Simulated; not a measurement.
# InGa₃N₄: two normal modes frozen in, part 3 of 4

Aim: map the energy of InGa3N4 (P3m1, No. 156; 8 atoms in the cell) over two coordinates, and find its wells, ridges and stiffness.

DFT PBE, scalar-relativistic, plane waves, PAW. The steps go on from the part before.

## Step 5: Harmonic modes of this cell

Contents of input.yaml:

```yaml
crystal:
  lattice:
    - [3.3033186128, 0.0, 0.0]
    - [-1.6516593064, 2.8607578355, 0.0]
    - [0.0, 0.0, 10.8305851611]
  atoms:
    - { symbol: In, position: [0.0, 0.0, 0.9982996134] }
    - { symbol: Ga, position: [0.6666666667, 0.3333333333, 0.2591889411] }
    - { symbol: Ga, position: [0.6666666667, 0.3333333333, 0.738039992] }
    - { symbol: Ga, position: [0.0, 0.0, 0.4984920327] }
    - { symbol: "N", position: [0.6666666667, 0.3333333333, 0.0795843861] }
    - { symbol: "N", position: [0.6666666667, 0.3333333333, 0.5560891286] }
    - { symbol: "N", position: [0.0, 0.0, 0.3166205862] }
    - { symbol: "N", position: [0.0, 0.0, 0.7954863199] }
basis:
  ecutwfc: 520.0
kpoints:
  mp_grid: { grid: [12, 12, 4] }
hamiltonian:
  xc: pbe
scf:
  occupations: { method: gaussian, width: 0.05 }
output:
  eigenvalues: true
phonons:
  method: fd
  supercell: [1, 1, 1]
  amplitude: 0.02
  eigenvectors: true
  dielectric: false
```

Launch:

```sh
> dft run input.yaml --threads 2 --pin off --max-ram 4096MiB --backend cpu --events-out ev --progress --plain --runs-dir out
```

Log (excerpt; [...] marks lines left out):

```text
Warning: RAYON_NUM_THREADS=2 ignored (pool sized by the plan → 2); use --threads N
[...]
Pseudopotentials: kind: paw
Pseudopotential: In, paw, valence charge 13, recommended cutoff 420 eV (normal), In.paw
Pseudopotential: Ga, paw, valence charge 13, recommended cutoff 420 eV (normal), Ga.paw
Pseudopotential: N, paw, valence charge 5, recommended cutoff 420 eV (normal), N.paw
Functional definition: PBE
[...]
Crystal: 8 atoms, lattice volume = 102.349 Å³
[...]
  ASR residual per site (eV/Å²): 1.99e-4 1.46e-4 1.87e-4 8.79e-5 3.31e-4 1.59e-4 1.18e-4 3.37e-4
  Γ frequencies (cm⁻¹): 0.00 0.00 0.00 76.57 76.57 97.81 97.81 127.22 127.22 192.26 216.06 298.28 469.27 469.27 478.62 478.62 483.03 483.03 492.37 529.49 529.49 613.84 655.24 682.38
  density of states and harmonic sums: on the 21×21×6 q-mesh, interpolated from the force constants of a 1×1×1 supercell (no non-analytic term)
  largest difference from the sums on the solved wave vectors: F 1.80e-1 eV, S 4.38e-4 and C_V 2.58e-4 eV/K
[...]
```

Run time: 13 min. Hardware: 2 threads of Arm Neoverse V1, shared host; peak memory 1 GiB.

Wavenumbers in cm⁻¹, from the file of eigenvectors (i: imaginary; no LO–TO term): 1: 0, 2: 0, 3: 0, 4: 77, 5: 77, 6: 98, 7: 98, 8: 127, 9: 127, 10: 192, 11: 216, 12: 298, 13: 469, 14: 469, 15: 479, 16: 479, 17: 483, 18: 483, 19: 492, 20: 529, 21: 529, 22: 614, 23: 655, 24: 682. Three modes near zero are the rigid translations.

## Step 6: Plan of the scan

The energy is mapped over two normal modes frozen in (zone-centre modes of the cell shown).

- amplitude of mode 10 (192 cm⁻¹), largest displacement: 5 values from −0.094 to 0.094 Å
- amplitude of mode 21 (529 cm⁻¹), largest displacement: 5 values from −0.122 to 0.122 Å

Nothing else is relaxed (the cell and all other modes fixed). Energies count from the relaxed high-symmetry cell. Points are written as (first, second).

Displacement patterns for an amplitude of 1 (Å):

| atom | x1 | y1 | z1 | x2 | y2 | z2 |
| --- | --- | --- | --- | --- | --- | --- |
| In1 | 0.000 | 0.000 | 0.967 | 0.000 | -0.110 | 0.000 |
| Ga2 | 0.000 | 0.000 | -0.102 | 0.000 | -0.002 | 0.000 |
| Ga3 | 0.000 | 0.000 | -0.350 | 0.000 | 0.007 | 0.000 |
| Ga4 | 0.000 | 0.000 | -1.000 | 0.000 | -0.002 | 0.000 |
| N5 | 0.000 | 0.000 | 0.355 | 0.000 | 1.000 | 0.000 |
| N6 | 0.000 | 0.000 | -0.706 | 0.000 | 0.011 | 0.000 |
| N7 | 0.000 | 0.000 | -0.635 | 0.000 | -0.074 | 0.000 |
| N8 | 0.000 | 0.000 | 0.285 | 0.000 | -0.049 | 0.000 |

Of the runs on the grid, 8 are shown in the steps below; the others differ only in the two coordinates.

## Step 7: Grid point (0.000 Å, 0.122 Å)

Contents of input.yaml:

```yaml
crystal:
  lattice:
    - [3.3033186128, 0.0, 0.0]
    - [-1.6516593064, 2.8607578355, 0.0]
    - [0.0, 0.0, 10.8305851611]
  atoms:
    - { symbol: In, position: [-0.0023503814, -0.0047007627, 0.9982996134] }
    - { symbol: Ga, position: [0.6666197495, 0.3332394991, 0.2591889411] }
    - { symbol: Ga, position: [0.666812768, 0.3336255359, 0.738039992] }
    - { symbol: Ga, position: [-3.41071e-05, -6.82143e-05, 0.4984920327] }
    - { symbol: "N", position: [0.6879896879, 0.3759793758, 0.0795843861] }
    - { symbol: "N", position: [0.6669060088, 0.3338120177, 0.5560891286] }
    - { symbol: "N", position: [-0.0015716338, -0.0031432675, 0.3166205862] }
    - { symbol: "N", position: [-0.0010481494, -0.0020962988, 0.7954863199] }
basis:
  ecutwfc: 520.0
kpoints:
  mp_grid: { grid: [12, 12, 4] }
hamiltonian:
  xc: pbe
scf:
  occupations: { method: gaussian, width: 0.05 }
output:
  forces: true
  stress: true
  eigenvalues: true
  write_density: true
  write_potential: true
  elf: true
  volumetric_format: npy
```

Launch:

```sh
> dft run input.yaml --threads 2 --pin off --max-ram 4096MiB --backend cpu --events-out ev --progress --plain --runs-dir out
```

Log:

```text
Warning: RAYON_NUM_THREADS=2 ignored (pool sized by the plan → 2); use --threads N
[... 10 set-up lines as earlier in the session ...]
Crystal: 8 atoms, lattice volume = 102.349 Å³
Basis set: ecut = 520 eV, 2765 PW (Γ), exchange–correlation on 50×50×162 points (8 copies of the dense FFT grid, shifted against one another)
Bands: 44, of which v1, the nominal top of the filled ones, is band 36 counted from 1 (35 counted from 0)
Symmetry: 2 space group operations
Space group: Cm (ITA 8), of the structure as read, at distance tolerance 4.7e-5 Å
k-points: 164 of 576 (time reversal used)
[... 10 set-up lines as earlier in the session ...]
SCF iter   1: F=—  HF=-18484.807179 eV  |F-HF|=—  |Δ(HF+E_count)|=         —  Δρ=2.25e-3  dr2=7.82e-3  ethr=1.77e-3  ⟨swp⟩=6.6  Hψ=27767  notcnv=0  defer=11
preconditioner: auto → Resta (q_TF=auto, 2.573 Å⁻¹)  ε∞=4.9  [insulator: Δε(μ)=0.509 eV  Ē_g=15.840 eV  σ=0.050 eV  W_gap=1.00  n_scr=38 (ndim 8)  ℏωp=31.1 eV  f_vac=0.011  D(μ)=0.00/eV (n_scr^D=0)  ε∞_Penn≈4.9]
SCF iter   2: F=—  HF=-18484.806647 eV  |F-HF|=—  |Δ(HF+E_count)|=   5.32e-4  Δρ=9.48e-4  dr2=8.07e-4  ethr=1.09e-5  ⟨swp⟩=2.1  Hψ=13216  notcnv=0  defer=94
SCF iter   3: F=—  HF=-18484.806723 eV  |F-HF|=—  |Δ(HF+E_count)|=   7.66e-5  Δρ=4.68e-4  dr2=2.69e-4  ethr=1.12e-6  ⟨swp⟩=2.0  Hψ=8262  notcnv=0  defer=94
SCF iter   4: F=—  HF=-18484.806779 eV  |F-HF|=—  |Δ(HF+E_count)|=   5.58e-5  Δρ=1.32e-4  dr2=2.09e-5  ethr=3.73e-7  ⟨swp⟩=3.0  Hψ=12486  notcnv=0  defer=94
SCF iter   5: F=—  HF=-18484.806733 eV  |F-HF|=—  |Δ(HF+E_count)|=   4.58e-5  Δρ=5.84e-5  dr2=3.66e-6  ethr=2.90e-8  ⟨swp⟩=2.0  Hψ=12323  notcnv=0  defer=94
SCF iter   6: F=—  HF=-18484.806734 eV  |F-HF|=—  |Δ(HF+E_count)|=   1.10e-6  Δρ=2.28e-5  dr2=6.01e-7  ethr=5.09e-9  ⟨swp⟩=2.0  Hψ=12315  notcnv=0  defer=94
SCF iter   7: F=-18484.806735 eV  HF=-18484.806735 eV  |F-HF|=1.27e-8  |Δ(HF+E_count)|=   1.73e-7  Δρ=8.73e-6  dr2=7.59e-8  ethr=1.39e-10  ⟨swp⟩=13.8  Hψ=56082  notcnv=0
SCF 1 converged in 7 iterations: F = -18484.806735 eV  dr2 = 7.59e-8
  Residual-converged pass: ⟨swp⟩=1.0  Hψ=7876  notcnv=0  max |occ|·‖R‖ = 7.0e-9 eV (tolerance 1.0e-8 eV)  dr2=7.59e-8  dr2_onsite=1.84e-8  max |Δocc| = 1.8e-22
SCF converged after 7 iterations
Free energy (F): -18484.806735 eV
Harris-Foulkes:  -18484.806735 eV  (|F-HF|=1.27e-8)
Internal energy: -18484.806735 eV  (E = F + TS)
E sigma→0 (E₀):  -18484.806735 eV
Fermi energy:    9.840847 eV
--- Per-component energies (eV) ---
  E_band       = -46.163310
  E_kinetic    = 1109.851253
  E_local      = -7329.734848  (includes V_loc(G=0)·N_el)
  E_nonlocal   = 1839.745021
  E_hartree    = 3275.648249
  E_xc         = -658.725712
  E_vxc        = -574.279529  (∫ρ·V_xc dr)
  E_paw        = -10648.062213  (= ΣΔE_a)
  E_vpaw       = -1643.048633  (= ΣTr[D̂ρ^β])
  E_aug_tail   = 0.000006  (compensation charges beyond the density's cutoff)
  E_ewald      = -6073.528490
  E_smearing   = -0.000000  (= −TS)
  E_closure    = -0.000000  (closes the sum)
  Σ components = -18484.806735   (vs F -18484.806735, Δ=0.00e0)
--- Forces (eV/Å), atoms counted from 1 ---
  atom   1  In     0.00000000     2.01086947    -0.31955383
  atom   2  Ga     0.00000000     0.02146498    -0.04047453
  atom   3  Ga     0.00000000    -0.06161710     0.00276090
  atom   4  Ga     0.00000000     0.01497047     0.00440086
  atom   5  N      0.00000000    -2.19565486     0.36059862
  atom   6  N      0.00000000    -0.01920356    -0.00340838
  atom   7  N      0.00000000     0.13720535     0.00108526
  atom   8  N      0.00000000     0.09198665    -0.00538688
  max |Σ_I F_I| component: 2.20e-5 eV/Å
--- Stress (GPa, compression-positive) ---
       -2.566523       0.000000       0.000000
        0.000000       3.673352      -2.259724
        0.000000      -2.259724       0.362286
  P = ⅓ Tr σ = 0.4897 GPa (4.897 kbar)
--- Band table (eV; the first three rows and the last of 164) ---
  k-point 0: bands = ["-6.1790", "-5.8301", "-5.7255", "-5.5911", "-4.4011", "-4.3987", "-4.3094", "-4.3089", "-4.3016", "-4.1915", "-4.1852", "-4.1805", "-4.1780", "-4.1062", "-4.0642", "-4.0627", "-4.0363", "-3.9491", "-3.9341", "-3.8359", "-3.7311", "-3.6236", "-3.6015", "-2.5159", "2.6446", "5.3544", "5.5728", "8.0847", "8.1341", "8.5266", "8.5526", "8.7819", "8.8577", "9.0934", "9.4377", "9.5799", "10.0989", "12.4920", "12.7317", "12.9254", "16.2237", "17.6345", "17.9699", "18.4328"]
  k-point 1: bands = ["-6.1584", "-5.8736", "-5.7126", "-5.5862", "-4.4012", "-4.3988", "-4.3093", "-4.3089", "-4.2887", "-4.1923", "-4.1868", "-4.1794", "-4.1761", "-4.1253", "-4.0640", "-4.0632", "-4.0369", "-4.0090", "-3.9339", "-3.9325", "-3.6332", "-3.6015", "-3.4400", "-2.6562", "2.8917", "4.4426", "6.5181", "8.1051", "8.1443", "8.4446", "8.5180", "8.5199", "8.8478", "8.8852", "9.4182", "9.5751", "10.6202", "12.1746", "12.7030", "13.0558", "16.2867", "17.7965", "17.9810", "18.4204"]
  k-point 2: bands = ["-6.1321", "-5.9170", "-5.7049", "-5.5816", "-4.4012", "-4.3988", "-4.3093", "-4.3089", "-4.2657", "-4.1925", "-4.1879", "-4.1784", "-4.1746", "-4.1720", "-4.0639", "-4.0634", "-4.0517", "-4.0375", "-3.9362", "-3.9337", "-3.6318", "-3.6015", "-3.1400", "-2.9089", "3.5089", "3.5829", "7.4683", "7.6268", "8.1315", "8.1556", "8.3956", "8.4895", "8.8995", "8.9093", "9.4018", "9.5701", "11.1715", "11.7295", "12.6975", "13.1214", "16.3495", "17.8660", "18.2953", "18.4087"]
  k-point 163: bands = ["-5.7696", "-5.5910", "-5.5419", "-5.4439", "-4.3380", "-4.2858", "-4.2704", "-4.2287", "-4.1859", "-4.1687", "-4.1416", "-4.1112", "-4.0816", "-4.0486", "-4.0175", "-3.9722", "-3.8923", "-3.8497", "-3.7786", "-3.6360", "-2.9417", "-2.6040", "-2.2576", "-1.5927", "3.4055", "3.5608", "4.0109", "4.7433", "5.3958", "5.7934", "6.2699", "6.5182", "6.8527", "7.1698", "7.9028", "7.9676", "13.6068", "14.7910", "15.0124", "15.1591", "16.2310", "16.3485", "16.4991", "16.6894"]
```

It took 68 s on 2 threads of Arm Neoverse V1, shared host; peak memory 0.9 GiB.

Axes a, b and c in the maps are those of this run's conventional cell (a, b, c = 5.722, 3.303, 10.831 Å).

Density in a lattice plane of the grid's cell (edges 5.72 and 10.83 Å, at 0.000 of the third edge), which holds In and Ga and N.

Values in e/Å³, 12 rows by 6 columns:
```
 0.98  0.17  0.04  0.06  0.05  0.18
 2.78  0.28  0.04  0.10  0.25  0.38
 2.20  0.31  0.05  0.32 43.08  0.61
 0.11  0.06  0.03  0.15  0.97  0.18
 0.41  0.12  0.04  0.32  3.35  0.45
48.91  0.33  0.05  0.25  1.49  0.55
 0.77  0.15  0.03  0.06  0.08  0.17
 3.55  0.35  0.04  0.15  0.69  0.54
 0.93  0.22  0.05  0.32 46.35  0.49
 0.07  0.05  0.03  0.13  0.77  0.20
 0.76  0.16  0.05  0.27  3.60  0.81
13.12  0.54  0.07  0.17  0.59  0.72
```
Columns run along the first of these edges and rows up along the second, over one cell in 6 and 12 even steps from the bottom left corner. Atoms in the plane (fractional): In at (1.00, 1.00), Ga at (0.67, 0.26), Ga at (0.67, 0.74), Ga at (1.00, 0.50), N at (0.69, 0.08), N at (0.67, 0.56), N at (1.00, 0.32), N at (1.00, 0.80).

ELF in the same plane.

Ten even steps from ' ' (0.00) to '@' (0.82):
```
..::::..    ....::..::::
----::              ::::
@@@@++      ......::**@@
  %%##..    ..::::::##%%
%%@@**..  ..::  ..  ==@@
**==::      ::..  ..::==
            ::==++==::  
......    ..**@@%%@@**::
..::::    ..##%%  %%##::
--  ::..  ..**@@@@@@--  
..::::      ..--==--::::
##**--              --**
**@@**..    ..::::::##@@
::%%##..  ..::..  ..**@@
@@%%++..  ..::  ::  --%%
::::..      ..::..::....
            --##@@%%++..
::....      **@@==##%%::
..::....  ..**@@++%%++::
    --..  ..--**%%**::  
```
Columns run along the first of these edges and rows up along the second, over one cell in 12 and 20 even steps from the bottom left corner. Atoms in the plane (fractional): In at (1.00, 1.00), Ga at (0.67, 0.26), Ga at (0.67, 0.74), Ga at (1.00, 0.50), N at (0.69, 0.08), N at (0.67, 0.56), N at (1.00, 0.32), N at (1.00, 0.80).

Both are smooth fields of the valence electrons: close to the nuclei they are not physical.

The highest ELF values outside the cores: 0.86 on the N–Ga line, 0.6 Å from N; 0.85 in the shell around N, 0.6 Å from N; 0.84 on the N–In line, 0.7 Å from N.

Energy on the map's scale: 138 meV.

## Step 8: Point (0.000 Å, −0.122 Å)

Contents of input.yaml:

```yaml
crystal:
  lattice:
    - [3.3033186128, 0.0, 0.0]
    - [-1.6516593064, 2.8607578355, 0.0]
    - [0.0, 0.0, 10.8305851611]
  atoms:
    - { symbol: In, position: [0.0023503814, 0.0047007627, 0.9982996134] }
    - { symbol: Ga, position: [0.6667135838, 0.3334271676, 0.2591889411] }
    - { symbol: Ga, position: [0.6665205654, 0.3330411307, 0.738039992] }
    - { symbol: Ga, position: [3.41071e-05, 6.82143e-05, 0.4984920327] }
    - { symbol: "N", position: [0.6453436455, 0.2906872909, 0.0795843861] }
    - { symbol: "N", position: [0.6664273245, 0.332854649, 0.5560891286] }
    - { symbol: "N", position: [0.0015716338, 0.0031432675, 0.3166205862] }
    - { symbol: "N", position: [0.0010481494, 0.0020962988, 0.7954863199] }
basis:
  ecutwfc: 520.0
kpoints:
  mp_grid: { grid: [12, 12, 4] }
hamiltonian:
  xc: pbe
scf:
  occupations: { method: gaussian, width: 0.05 }
output:
  forces: true
  stress: true
  eigenvalues: true
```

Launch:

```sh
> dft run input.yaml --threads 2 --pin off --max-ram 4096MiB --backend cpu --events-out ev --progress --plain --runs-dir out
```

Log (excerpt; [...] marks lines left out):

```text
Warning: RAYON_NUM_THREADS=2 ignored (pool sized by the plan → 2); use --threads N
[...]
[... 5 set-up lines as earlier in the session ...]
[...]
Crystal: 8 atoms, lattice volume = 102.349 Å³
[...]
  atom   5  N      0.00000000     1.40882150     0.26932894
  atom   6  N      0.00000000     0.02024130    -0.00385748
  atom   7  N      0.00000000    -0.12225682    -0.00030296
  atom   8  N      0.00000000    -0.08281538    -0.00575050
[...]
--- Stress (GPa, compression-positive) ---
        3.184813       0.000000       0.000000
        0.000000      -2.323921       1.259002
        0.000000       1.259002       0.239069
  P = ⅓ Tr σ = 0.3667 GPa (3.667 kbar)
--- Band table (eV; the first three rows and the last of 164) ---
[...]
```

It took 50 s on 2 threads of Arm Neoverse V1, shared host; peak memory 0.91 GiB.

On the map this point reads 103 meV.

## Step 9: The run at (0.047 Å, 0.000 Å)

Contents of input.yaml:

```yaml
crystal:
  lattice:
    - [3.3033186128, 0.0, 0.0]
    - [-1.6516593064, 2.8607578355, 0.0]
    - [0.0, 0.0, 10.8305851611]
  atoms:
    - { symbol: In, position: [0.0, 0.0, 1.0024962834] }
    - { symbol: Ga, position: [0.6666666667, 0.3333333333, 0.2587460875] }
    - { symbol: Ga, position: [0.6666666667, 0.3333333333, 0.7365223274] }
    - { symbol: Ga, position: [0.0, 0.0, 0.4941524703] }
    - { symbol: "N", position: [0.6666666667, 0.3333333333, 0.081126326] }
    - { symbol: "N", position: [0.6666666667, 0.3333333333, 0.5530248976] }
    - { symbol: "N", position: [0.0, 0.0, 0.3138633672] }
    - { symbol: "N", position: [0.0, 0.0, 0.7967250114] }
basis:
  ecutwfc: 520.0
kpoints:
  mp_grid: { grid: [12, 12, 4] }
hamiltonian:
  xc: pbe
scf:
  occupations: { method: gaussian, width: 0.05 }
output:
  forces: true
  stress: true
  eigenvalues: true
```

Launch:

```sh
> dft run input.yaml --threads 2 --pin off --max-ram 4096MiB --backend cpu --events-out ev --progress --plain --runs-dir out
```

Log (excerpt; [...] marks lines left out):

```text
[...]
SCF converged after 8 iterations
Free energy (F): -18484.914706 eV
[...]
E sigma→0 (E₀):  -18484.914706 eV
Fermi energy:    9.764286 eV
[...]
--- Forces (eV/Å), atoms counted from 1 ---
  atom   1  In    -0.00000000     0.00000000    -0.68221381
  atom   2  Ga     0.00000000    -0.00000000     0.06687816
  atom   3  Ga     0.00000000    -0.00000000     0.16533125
  atom   4  Ga     0.00000000     0.00000000     0.45799587
  atom   5  N     -0.00000000     0.00000000    -0.05396372
  atom   6  N      0.00000000    -0.00000000     0.04963077
  atom   7  N      0.00000000     0.00000000     0.04594741
  atom   8  N      0.00000000     0.00000000    -0.04957577
[...]
--- Stress (GPa, compression-positive) ---
        0.431599       0.000000       0.000000
        0.000000       0.431599       0.000000
        0.000000       0.000000       0.195031
  P = ⅓ Tr σ = 0.3527 GPa (3.527 kbar)
--- Band table (eV; the first three rows and the last of 69) ---
[...]
```

Run time: 24 s. Hardware: 2 threads of Arm Neoverse V1, shared host; peak memory 0.59 GiB.

On the map this point reads 30 meV.

## Step 10: Grid point (0.047 Å, 0.122 Å)

Contents of input.yaml:

```yaml
crystal:
  lattice:
    - [3.3033186128, 0.0, 0.0]
    - [-1.6516593064, 2.8607578355, 0.0]
    - [0.0, 0.0, 10.8305851611]
  atoms:
    - { symbol: In, position: [-0.0023503814, -0.0047007627, 1.0024962834] }
    - { symbol: Ga, position: [0.6666197495, 0.3332394991, 0.2587460875] }
    - { symbol: Ga, position: [0.666812768, 0.3336255359, 0.7365223274] }
    - { symbol: Ga, position: [-3.41071e-05, -6.82143e-05, 0.4941524703] }
    - { symbol: "N", position: [0.6879896879, 0.3759793758, 0.081126326] }
    - { symbol: "N", position: [0.6669060088, 0.3338120177, 0.5530248976] }
    - { symbol: "N", position: [-0.0015716338, -0.0031432675, 0.3138633672] }
    - { symbol: "N", position: [-0.0010481494, -0.0020962988, 0.7967250114] }
basis:
  ecutwfc: 520.0
kpoints:
  mp_grid: { grid: [12, 12, 4] }
hamiltonian:
  xc: pbe
scf:
  occupations: { method: gaussian, width: 0.05 }
output:
  forces: true
  stress: true
  eigenvalues: true
```

Launch:

```sh
> dft run input.yaml --threads 2 --pin off --max-ram 4096MiB --backend cpu --events-out ev --progress --plain --runs-dir out
```

Log (excerpt; [...] marks lines left out):

```text
[...]
SCF converged after 8 iterations
Free energy (F): -18484.767931 eV
[...]
E sigma→0 (E₀):  -18484.767931 eV
Fermi energy:    9.798746 eV
[...]
--- Forces (eV/Å), atoms counted from 1 ---
  atom   1  In     0.00000000     2.15457550    -1.01469968
  atom   2  Ga     0.00000000     0.00637261     0.01900477
  atom   3  Ga     0.00000000    -0.05786281     0.16671052
  atom   4  Ga     0.00000000     0.01584860     0.46116042
  atom   5  N      0.00000000    -2.33502531     0.32535025
  atom   6  N      0.00000000    -0.01846792     0.04736092
  atom   7  N      0.00000000     0.14564836     0.04830255
  atom   8  N      0.00000000     0.08891455    -0.05315887
[...]
--- Stress (GPa, compression-positive) ---
       -2.336628       0.000000       0.000000
        0.000000       4.404211      -2.382404
        0.000000      -2.382405       0.532552
  P = ⅓ Tr σ = 0.8667 GPa (8.667 kbar)
--- Band table (eV; the first three rows and the last of 164) ---
[...]
```

It took 56 s on 2 threads of Arm Neoverse V1, shared host; peak memory 0.91 GiB.

On the map this point reads 177 meV.

## Step 11: The run at (0.000 Å, 0.061 Å)

Contents of input.yaml:

```yaml
crystal:
  lattice:
    - [3.3033186128, 0.0, 0.0]
    - [-1.6516593064, 2.8607578355, 0.0]
    - [0.0, 0.0, 10.8305851611]
  atoms:
    - { symbol: In, position: [-0.0011751907, -0.0023503814, 0.9982996134] }
    - { symbol: Ga, position: [0.6666432081, 0.3332864162, 0.2591889411] }
    - { symbol: Ga, position: [0.6667397173, 0.3334794346, 0.738039992] }
    - { symbol: Ga, position: [-1.70536e-05, -3.41071e-05, 0.4984920327] }
    - { symbol: "N", position: [0.6773281773, 0.3546563545, 0.0795843861] }
    - { symbol: "N", position: [0.6667863378, 0.3335726755, 0.5560891286] }
    - { symbol: "N", position: [-0.0007858169, -0.0015716338, 0.3166205862] }
    - { symbol: "N", position: [-0.0005240747, -0.0010481494, 0.7954863199] }
basis:
  ecutwfc: 520.0
kpoints:
  mp_grid: { grid: [12, 12, 4] }
hamiltonian:
  xc: pbe
scf:
  occupations: { method: gaussian, width: 0.05 }
output:
  forces: true
  stress: true
  eigenvalues: true
```

Launch:

```sh
> dft run input.yaml --threads 2 --pin off --max-ram 4096MiB --backend cpu --events-out ev --progress --plain --runs-dir out
```

Log (excerpt; [...] marks lines left out):

```text
[...]
SCF converged after 7 iterations
Free energy (F): -18484.912780 eV
[...]
E sigma→0 (E₀):  -18484.912780 eV
Fermi energy:    9.820199 eV
[...]
--- Forces (eV/Å), atoms counted from 1 ---
  atom   1  In     0.00000000     0.89533888    -0.07163005
  atom   2  Ga     0.00000000     0.01008845    -0.00920140
  atom   3  Ga     0.00000000    -0.03039774     0.00166638
  atom   4  Ga     0.00000000     0.00724906     0.00199947
  atom   5  N      0.00000000    -0.98374666     0.08219729
  atom   6  N      0.00000000    -0.00975411    -0.00173652
  atom   7  N      0.00000000     0.06675166    -0.00038638
  atom   8  N      0.00000000     0.04448160    -0.00288296
[...]
--- Stress (GPa, compression-positive) ---
       -1.371681       0.000000       0.000000
        0.000000       1.624720      -0.984342
        0.000000      -0.984342       0.089478
  P = ⅓ Tr σ = 0.1142 GPa (1.142 kbar)
--- Band table (eV; the first three rows and the last of 164) ---
[...]
```

Wall time 50 s (2 threads of Arm Neoverse V1, shared host); peak memory 0.91 GiB.

Energy on the map's scale: 32 meV.

(Continued in part 4 of 4.)
